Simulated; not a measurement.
# Mn2Ge: equation of state with PBE

Mn2Ge:

```
CELL_PARAMETERS angstrom
0.00000 2.73096 2.73096
2.73096 0.00000 2.73096
2.73096 2.73096 0.00000
ATOMIC_POSITIONS crystal
Ge 0.75000 0.75000 0.75000
Mn 0.25000 0.25000 0.25000
Mn 0.00000 0.00000 0.00000
```

The cell comes from a database or a generator and needn't be the stable form of this composition.

```json
{"Program": "unnamed code", "Task": "equation of state", "Functional": "PBE", "Potentials or basis": "built-in PAW", "Cutoff": "420 eV", "Density cutoff": "1680 eV", "k mesh": "8 × 8 × 8", "Occupations": "fermi-dirac, width 0.05 eV", "Spin": "collinear spin, ferromagnetic start", "Starting moments": "[0.0, 4.0, 4.0] μB"}
```

```
Equilibrium volume : 14.69 Å³/atom (rough: see the caveat)
Bulk modulus       : 77 GPa (rough)
```

Energy against volume, from the lowest point:
| volume (Å³/atom) | energy (meV/atom) |
| --- | --- |
| 12.764 | 86.34 |
| 13.035 | 59.86 |
| 13.307 | 39.08 |
| 13.579 | 23.35 |
| 13.850 | 11.99 |
| 14.122 | 4.34 |
| 14.393 | 0.00 |

All runs of the series together: 57 s on 2 threads of Arm Neoverse V2, on a shared host.

Caveat: the minimum lies near or beyond the end of the volumes run.
